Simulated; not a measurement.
**AlGaPH (singlet): trial inputs and their diagnosis**

4 inputs are run for AlGaPH (singlet) as typed; the log has to tell whether the result can be used and what must change.

Method: the settings change from run to run; program: unnamed code, Gaussian basis.

43 further runs of the same task are left out: 1 for a known fault of the program, 29 that didn't finish, 13 set aside as unsound or not needed.

### 1 The geometry

The geometry is a PBE0/def2-TZVP stationary point (not a proven minimum) of the parent state, kept for this charge and spin. No spin-orbit coupling is included. The filled d shell of Ga may be among the frozen orbitals whatever the setting's name suggests; the logs give the count.

4 atoms, charge 0, spin multiplicity 1.

Atoms are counted from 1 here; the program's logs count them from 0.

Bond lengths: Ga1–Al2 2.535 Å, Al2–P3 2.177 Å, P3–H4 1.435 Å. Angles: Ga1–Al2–P3 178.2°, Al2–P3–H4 83.7°.

Coordinates:

```xyz
4
charge 0, multiplicity 1
Ga    0.0000   -0.3132    2.9621
Al    0.0000   -0.3222    0.4271
P     0.0000   -0.3977   -1.7481
H     0.0000    1.0332   -1.6410
```

### 2 Try 1

Contents of in.yaml:

```yaml
crystal:
  periodic: [false, false, false]
  atoms:
    - {symbol: Ga, position_ang: [0.000004, -0.313225, 2.962084]}
    - {symbol: Al, position_ang: [-0.000020, -0.322225, 0.427096]}
    - {symbol: P, position_ang: [0.000009, -0.397714, -1.748137]}
    - {symbol: H, position_ang: [0.000007, 1.033163, -1.641043]}
basis:
  gaussian: {orbitals: STO-3G}
magnetization: {spin_polarized: false}
correlation: {method: bccd_t, electrons: valence}
scf: {omitted_lower_state_checks: [cluster_reference]}
```

The run is started by

```
$ dft run in.yaml --threads 1 --pin off --events-out ev --progress --plain --max-ram 2393MiB
```

Standard output:

```text
Functional definition: HF
  name "HF"
  cite "Fock, Z. Phys. 61, 126 (1930) doi:10.1007/BF01340294"
  parent pbe
  exchange = exact_x
  correlation = 0
these checks for a lower state are left out or cut short: cluster_reference
373 factors; integrals over basis functions are off by at most 8.8e-5 eV
mean field evaluation 1: about -67403.5426 eV, gradient 2.6e1 eV
mean field evaluation 2: about -67403.5563 eV, gradient 2.6e1 eV
mean field evaluation 4: about -67407.5358 eV, gradient 4.3e0 eV
mean field evaluation 8: about -67407.7653 eV, gradient 1.3e0 eV
mean field evaluation 16: about -67408.6808 eV, gradient 1.9e0 eV
mean field evaluation 32: about -67408.7686 eV, gradient 2.1e-6 eV
mean field evaluation 64: about -67407.5428 eV, gradient 1.3e1 eV
mean field evaluation 96: about -67408.1369 eV, gradient 7.2e0 eV
mean field evaluation 128: about -67408.7679 eV, gradient 1.6e-1 eV
mean field evaluation 160: about -67408.7650 eV, gradient 6.2e-1 eV
mean field evaluation 192: about -67408.7681 eV, gradient 3.8e-2 eV
mean field evaluation 224: about -67408.7683 eV, gradient 1.5e-2 eV
mean field evaluation 256: about -67408.6768 eV, gradient 1.1e-2 eV
mean field evaluation 288: about -67407.7348 eV, gradient 2.2e-1 eV
mean field evaluation 320: about -67408.7667 eV, gradient 1.0e-1 eV
mean field -67408.76858753 eV, -2477.2265542871 hartree, gradient 2.1e-6 eV, S^2 0.000000; 14 other end points of the search recorded, 0 dependent functions left out; unrestricted orbitals would lower it
19 core orbitals not correlated: weight in the atoms' cores, before any rotation towards them, 0.999 or more for the frozen orbitals, at most 0.000 for the correlated occupied ones
[... 1 line left out ...]
second order -3.57771604 eV of doubles, -0.00000000 eV of singles
[... 338 lines left out ...]
Error: not converged in 300 cycles: update norm 9.016e-4, energy change -8.370e-4 eV, smallest ratio of the change in the update to the step in singles and doubles: 6.6e-3
```

Run time: 36 s. Hardware: 1 thread of Intel Xeon at 2.50GHz, shared host.

What is wrong: The run did not converge. It says: «not converged in 300 cycles: update norm 9.016e-4, energy change -8.370e-4 eV, smallest ratio of the change in the update to the step in singles and doubles: 6.6e-3». 

(Continued in part 2 of 3.)
